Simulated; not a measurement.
# WNCl (singlet): PBE, r2SCAN, PBE0, B3LYP, wB97M-V, B2PLYP, RKS PBE0, RPA-PBE over displaced geometries, def2-SVP, part 3 of 3

Gaussian basis; def2-SVP, all electrons in the functionals, frozen cores in the correlation of double hybrids and RPA.

### Step 18. B2PLYP, displaced geometry v1

in.yaml

```yaml
crystal:
  periodic: [false, false, false]
  atoms:
    - {symbol: W, position_ang: [-0.007112, 0.135309, 0.303573]}
    - {symbol: N, position_ang: [-0.007945, -1.407569, 0.910853]}
    - {symbol: Cl, position_ang: [0.040019, -0.145540, -1.934022]}
basis:
  gaussian: {orbitals: def2-SVP}
magnetization: {spin_polarized: true, initial_magnetization: 0}
hamiltonian: {xc: {name: B2PLYP}}
correlation: {electrons: outside_noble_gas}
```

Launch:

```sh
$ dft run in.yaml --threads 1 --pin off --events-out ev --progress --plain --max-ram 2393MiB
```

Standard output (excerpt; [...] marks lines left out):

```text
Functional definition: B2PLYP
  name "B2PLYP"
  cite "Grimme, J. Chem. Phys. 124, 034108 (2006) doi:10.1063/1.2148954"
  cite "Becke, Phys. Rev. A 38, 3098 (1988) doi:10.1103/PhysRevA.38.3098"
  cite "Lee, Yang & Parr, Phys. Rev. B 37, 785 (1988) doi:10.1103/PhysRevB.37.785"
[...]
615 factors; integrals over basis functions are off by at most 9.5e-4 eV
[...]
mean field -15816.62048941 eV, -581.2500820953 hartree, gradient 4.2e-6 eV, S^2 0.949392; 10 other end points of the search recorded, 0 dependent functions left out
10 core orbitals not correlated: weight in the atoms' cores, before any rotation towards them, 0.990 or more for the frozen orbitals, at most 0.007 for the correlated occupied ones
reference -15816.62062257 eV, -581.2500869889 hartree; 9, 9 occupied and 45, 45 virtual orbitals, 615 factors
second order -18.18150772 eV of doubles, -0.00000000 eV of singles
Total energy: -15821.52962965 eV, -581.4304896718 hartree
```

Run time: 21 s. Hardware: 1 thread of Arm Neoverse V2, shared host.

From the report: ⟨S²⟩ of the determinant 0.949 (pure singlet: 0.00). The determinant of B2PLYP (⟨S²⟩ 0.95) is far from a pure spin state, so its energy mixes those of several spin states; that is harmless only where they are near-degenerate.

From charge 0, singlet: -70.7 meV.

### Step 19. B2PLYP, displaced geometry v2

in.yaml

```yaml
crystal:
  periodic: [false, false, false]
  atoms:
    - {symbol: W, position_ang: [0.023310, 0.144052, 0.293518]}
    - {symbol: N, position_ang: [-0.141564, -1.374310, 0.923545]}
    - {symbol: Cl, position_ang: [-0.064944, -0.204015, -1.886897]}
basis:
  gaussian: {orbitals: def2-SVP}
magnetization: {spin_polarized: true, initial_magnetization: 0}
hamiltonian: {xc: {name: B2PLYP}}
correlation: {electrons: outside_noble_gas}
```

Launched as before.

Standard output (excerpt; [...] marks lines left out):

```text
Functional definition: B2PLYP
  name "B2PLYP"
  cite "Grimme, J. Chem. Phys. 124, 034108 (2006) doi:10.1063/1.2148954"
  cite "Becke, Phys. Rev. A 38, 3098 (1988) doi:10.1103/PhysRevA.38.3098"
  cite "Lee, Yang & Parr, Phys. Rev. B 37, 785 (1988) doi:10.1103/PhysRevB.37.785"
[...]
615 factors; integrals over basis functions are off by at most 9.3e-4 eV
[...]
mean field -15816.56179354 eV, -581.2479250618 hartree, gradient 3.4e-6 eV, S^2 0.930587; 10 other end points of the search recorded, 0 dependent functions left out
10 core orbitals not correlated: weight in the atoms' cores, before any rotation towards them, 0.989 or more for the frozen orbitals, at most 0.008 for the correlated occupied ones
reference -15816.56192628 eV, -581.2479299400 hartree; 9, 9 occupied and 45, 45 virtual orbitals, 615 factors
second order -18.18392914 eV of doubles, -0.00000000 eV of singles
Total energy: -15821.47158714 eV, -581.4283566489 hartree
```

It took 20 s on 1 thread of Arm Neoverse V2, shared host.

From the report: ⟨S²⟩ of the determinant 0.931 (pure singlet: 0.00). The determinant of B2PLYP (⟨S²⟩ 0.93) is far from a pure spin state, so its energy mixes those of several spin states; that is harmless only where they are near-degenerate.

From charge 0, singlet: -12.7 meV.

### Step 20. RKS PBE0, charge 0, singlet

in.yaml

```yaml
crystal:
  periodic: [false, false, false]
  atoms:
    - {symbol: W, position_ang: [0.000000, 0.140900, 0.294733]}
    - {symbol: N, position_ang: [0.000000, -1.385836, 0.913166]}
    - {symbol: Cl, position_ang: [0.000000, -0.183117, -1.889096]}
basis:
  gaussian: {orbitals: def2-SVP}
hamiltonian: {xc: {name: PBE0}}
```

Same command.

Standard output (excerpt; [...] marks lines left out):

```text
Functional definition: PBE0
  name "PBE0"
  cite "Adamo & Barone, J. Chem. Phys. 110, 6158 (1999) doi:10.1063/1.478522"
  cite "Perdew, Burke & Ernzerhof, Phys. Rev. Lett. 77, 3865 (1996) doi:10.1103/PhysRevLett.77.3865"
  parent pbe
[...]
615 factors; integrals over basis functions are off by at most 9.5e-4 eV
[...]
mean field -15825.44396666 eV, -581.5743389034 hartree, gradient 3.1e-5 eV, S^2 0.000000; 1 other end points of the search recorded, 0 dependent functions left out
reference -15825.44399790 eV, -581.5743400516 hartree; 19, 19 occupied and 45, 45 virtual orbitals, 615 factors
Total energy: -15825.44399790 eV, -581.5743400516 hartree
```

It took 2 s on 1 thread of Arm Neoverse V2, shared host.

### Step 21. RKS PBE0, displaced geometry v1

in.yaml

```yaml
crystal:
  periodic: [false, false, false]
  atoms:
    - {symbol: W, position_ang: [-0.007112, 0.135309, 0.303573]}
    - {symbol: N, position_ang: [-0.007945, -1.407569, 0.910853]}
    - {symbol: Cl, position_ang: [0.040019, -0.145540, -1.934022]}
basis:
  gaussian: {orbitals: def2-SVP}
hamiltonian: {xc: {name: PBE0}}
```

The command is unchanged.

Standard output (excerpt; [...] marks lines left out):

```text
Functional definition: PBE0
  name "PBE0"
  cite "Adamo & Barone, J. Chem. Phys. 110, 6158 (1999) doi:10.1063/1.478522"
  cite "Perdew, Burke & Ernzerhof, Phys. Rev. Lett. 77, 3865 (1996) doi:10.1103/PhysRevLett.77.3865"
  parent pbe
[...]
615 factors; integrals over basis functions are off by at most 9.5e-4 eV
[...]
mean field -15825.43162872 eV, -581.5738854926 hartree, gradient 6.1e-6 eV, S^2 0.000000; 1 other end points of the search recorded, 0 dependent functions left out
reference -15825.43165995 eV, -581.5738866403 hartree; 19, 19 occupied and 45, 45 virtual orbitals, 615 factors
Total energy: -15825.43165995 eV, -581.5738866403 hartree
```

It took 2.1 s on 1 thread of Arm Neoverse V2, shared host.

From charge 0, singlet: +12.3 meV.

### Step 22. RKS PBE0, displaced geometry v2

in.yaml

```yaml
crystal:
  periodic: [false, false, false]
  atoms:
    - {symbol: W, position_ang: [0.023310, 0.144052, 0.293518]}
    - {symbol: N, position_ang: [-0.141564, -1.374310, 0.923545]}
    - {symbol: Cl, position_ang: [-0.064944, -0.204015, -1.886897]}
basis:
  gaussian: {orbitals: def2-SVP}
hamiltonian: {xc: {name: PBE0}}
```

Same command.

Standard output (excerpt; [...] marks lines left out):

```text
Functional definition: PBE0
  name "PBE0"
  cite "Adamo & Barone, J. Chem. Phys. 110, 6158 (1999) doi:10.1063/1.478522"
  cite "Perdew, Burke & Ernzerhof, Phys. Rev. Lett. 77, 3865 (1996) doi:10.1103/PhysRevLett.77.3865"
  parent pbe
[...]
615 factors; integrals over basis functions are off by at most 9.3e-4 eV
[...]
mean field -15825.44429511 eV, -581.5743509740 hartree, gradient 3.2e-5 eV, S^2 0.000000; 1 other end points of the search recorded, 0 dependent functions left out
reference -15825.44432635 eV, -581.5743521221 hartree; 19, 19 occupied and 45, 45 virtual orbitals, 615 factors
Total energy: -15825.44432635 eV, -581.5743521221 hartree
```

It took 2 s on 1 thread of Arm Neoverse V2, shared host.

From charge 0, singlet: -0.3 meV.

### Step 23. RPA-PBE, charge 0, singlet

in.yaml

```yaml
crystal:
  periodic: [false, false, false]
  atoms:
    - {symbol: W, position_ang: [0.000000, 0.140900, 0.294733]}
    - {symbol: N, position_ang: [0.000000, -1.385836, 0.913166]}
    - {symbol: Cl, position_ang: [0.000000, -0.183117, -1.889096]}
basis:
  gaussian: {orbitals: def2-SVP}
magnetization: {spin_polarized: true, initial_magnetization: 0}
hamiltonian: {xc: {name: PBE}}
correlation: {method: rpa, electrons: outside_noble_gas}
```

The command is unchanged.

Standard output (excerpt; [...] marks lines left out):

```text
Functional definition: PBE
  name "PBE"
  cite "Perdew, Burke & Ernzerhof, Phys. Rev. Lett. 77, 3865 (1996) doi:10.1103/PhysRevLett.77.3865"
  parent pbe
[...]
615 factors; integrals over basis functions are off by at most 9.5e-4 eV
[...]
mean field -15826.72137227 eV, -581.6212826937 hartree, gradient 1.6e-6 eV, S^2 0.830506; 12 other end points of the search recorded, 0 dependent functions left out
10 core orbitals not correlated: weight in the atoms' cores, before any rotation towards them, 0.993 or more for the frozen orbitals, at most 0.005 for the correlated occupied ones
reference -15783.82179015 eV, -580.0447521295 hartree; 9, 9 occupied and 45, 45 virtual orbitals, 615 factors
Total energy: -15803.40914983 eV, -580.7645743208 hartree
```

Run time: 26 s. Hardware: 1 thread of Arm Neoverse V2, shared host.

From the report: ⟨S²⟩ of the determinant 0.831 (pure singlet: 0.00). The determinant of RPA-PBE (⟨S²⟩ 0.83) is far from a pure spin state, so its energy mixes those of several spin states; that is harmless only where they are near-degenerate.

### Step 24. RPA-PBE, displaced geometry v1

in.yaml

```yaml
crystal:
  periodic: [false, false, false]
  atoms:
    - {symbol: W, position_ang: [-0.007112, 0.135309, 0.303573]}
    - {symbol: N, position_ang: [-0.007945, -1.407569, 0.910853]}
    - {symbol: Cl, position_ang: [0.040019, -0.145540, -1.934022]}
basis:
  gaussian: {orbitals: def2-SVP}
magnetization: {spin_polarized: true, initial_magnetization: 0}
hamiltonian: {xc: {name: PBE}}
correlation: {method: rpa, electrons: outside_noble_gas}
```

Launched as before.

Standard output (excerpt; [...] marks lines left out):

```text
Functional definition: PBE
  name "PBE"
  cite "Perdew, Burke & Ernzerhof, Phys. Rev. Lett. 77, 3865 (1996) doi:10.1103/PhysRevLett.77.3865"
  parent pbe
[...]
615 factors; integrals over basis functions are off by at most 9.5e-4 eV
[...]
mean field -15826.76884810 eV, -581.6230273985 hartree, gradient 1.9e-6 eV, S^2 0.858746; 11 other end points of the search recorded, 0 dependent functions left out
10 core orbitals not correlated: weight in the atoms' cores, before any rotation towards them, 0.994 or more for the frozen orbitals, at most 0.005 for the correlated occupied ones
reference -15783.87500221 eV, -580.0467076365 hartree; 9, 9 occupied and 45, 45 virtual orbitals, 615 factors
Total energy: -15803.48799855 eV, -580.7674719578 hartree
```

It took 26 s on 1 thread of Arm Neoverse V2, shared host.

From the report: ⟨S²⟩ of the determinant 0.859 (pure singlet: 0.00). The determinant of RPA-PBE (⟨S²⟩ 0.86) is far from a pure spin state, so its energy mixes those of several spin states; that is harmless only where they are near-degenerate.

From charge 0, singlet: -78.8 meV.

### Step 25. RPA-PBE, displaced geometry v2

in.yaml

```yaml
crystal:
  periodic: [false, false, false]
  atoms:
    - {symbol: W, position_ang: [0.023310, 0.144052, 0.293518]}
    - {symbol: N, position_ang: [-0.141564, -1.374310, 0.923545]}
    - {symbol: Cl, position_ang: [-0.064944, -0.204015, -1.886897]}
basis:
  gaussian: {orbitals: def2-SVP}
magnetization: {spin_polarized: true, initial_magnetization: 0}
hamiltonian: {xc: {name: PBE}}
correlation: {method: rpa, electrons: outside_noble_gas}
```

The command is unchanged.

Standard output (excerpt; [...] marks lines left out):

```text
Functional definition: PBE
  name "PBE"
  cite "Perdew, Burke & Ernzerhof, Phys. Rev. Lett. 77, 3865 (1996) doi:10.1103/PhysRevLett.77.3865"
  parent pbe
[...]
615 factors; integrals over basis functions are off by at most 9.3e-4 eV
[...]
mean field -15826.72984553 eV, -581.6215940803 hartree, gradient 1.6e-6 eV, S^2 0.830225; 11 other end points of the search recorded, 0 dependent functions left out
10 core orbitals not correlated: weight in the atoms' cores, before any rotation towards them, 0.995 or more for the frozen orbitals, at most 0.005 for the correlated occupied ones
reference -15783.80761199 eV, -580.0442310914 hartree; 9, 9 occupied and 45, 45 virtual orbitals, 615 factors
Total energy: -15803.42337437 eV, -580.7650970631 hartree
```

Run time: 26 s. Hardware: 1 thread of Arm Neoverse V2, shared host.

From the report: ⟨S²⟩ of the determinant 0.830 (pure singlet: 0.00). The determinant of RPA-PBE (⟨S²⟩ 0.83) is far from a pure spin state, so its energy mixes those of several spin states; that is harmless only where they are near-degenerate.

From charge 0, singlet: -14.2 meV.

### Step 26. The comparison

No level is safe as a reference over these points; UCCSD(T) serves as a yardstick only. It and the other wave-function rows come from earlier runs at the same points. Energies in meV, counted from charge 0, singlet; blanks weren't run or aren't comparable.

| level | displacement v1 | displacement v2 |
| --- | --- | --- |
| UCCSD(T) | -73.7 | -4.8 |
| PBE | -47.5 | -8.5 |
| r2SCAN | -48.0 | -4.8 |
| PBE0 | -32.7 | -0.5 |
| B3LYP | -54.3 | -5.0 |
| wB97M-V | -32.3 | 1.9 |
| B2PLYP | -70.7 | -12.7 |
| RKS PBE0 | 12.3 | -0.3 |
| RPA-PBE | -78.8 | -14.2 |
| RHF | -31.4 | 11.2 |
| UHF | -97.2 | 1.1 |
| RMP2 | -14.0 | -20.2 |
| UMP2 | 212.2 | 112.7 |
| RCCSD | -23.0 | -6.1 |
| RCCSD(T) | -32.6 | -11.1 |
| RCCSDT(Q) | -40.5 | -12.2 |

Largest miss and mean time a point (UCCSD(T) took 1.8 min a point; shared hosts):

| level | largest miss (meV) | where | time a point |
| --- | --- | --- | --- |
| PBE | +26.2 | displacement v1 | 23 s |
| r2SCAN | +25.7 | displacement v1 | 56 s |
| PBE0 | +41.0 | displacement v1 | 11 s |
| B3LYP | +19.4 | displacement v1 | 11 s |
| wB97M-V | +41.5 | displacement v1 | 53 s |
| B2PLYP | -7.9 | displacement v2 | 20 s |
| RKS PBE0 | +86.1 | displacement v1 | 2.1 s |
| RPA-PBE | -9.5 | displacement v2 | 26 s |
| RHF | +42.3 | displacement v1 |  |
| UHF | -23.5 | displacement v1 |  |
| RMP2 | +59.8 | displacement v1 |  |
| UMP2 | +286.0 | displacement v1 |  |
| RCCSD | +50.7 | displacement v1 |  |
| RCCSD(T) | +41.1 | displacement v1 | 10 s |
| RCCSDT(Q) | +33.2 | displacement v1 | 94 s |

### Step 27. Summary of results

The summary covers parts 1 to 3.

| quantity | value |
| --- | --- |
| displacement v1, UCCSD(T) | -73.7 meV |
| displacement v2, UCCSD(T) | -4.8 meV |
| largest miss, PBE | +26.2 meV (displacement v1) |
| largest miss, r2SCAN | +25.7 meV (displacement v1) |
| largest miss, PBE0 | +41.0 meV (displacement v1) |
| largest miss, B3LYP | +19.4 meV (displacement v1) |
| largest miss, wB97M-V | +41.5 meV (displacement v1) |
| largest miss, B2PLYP | -7.9 meV (displacement v2) |
| largest miss, RKS PBE0 | +86.1 meV (displacement v1) |
| largest miss, RPA-PBE | -9.5 meV (displacement v2) |
| largest miss, RCCSD(T) | +41.1 meV (displacement v1) |

In words: PBE, r2SCAN, PBE0, B3LYP, wB97M-V, B2PLYP, RPA-PBE clearly break the spin symmetry at some points (⟨S²⟩ up to 0.95 above the pure value), so energy there is bought with a mixed spin. Functionals and the yardstick converge differently with the basis, so part of each miss in def2-SVP is the basis. The yardstick itself may be off where one determinant is a poor start.
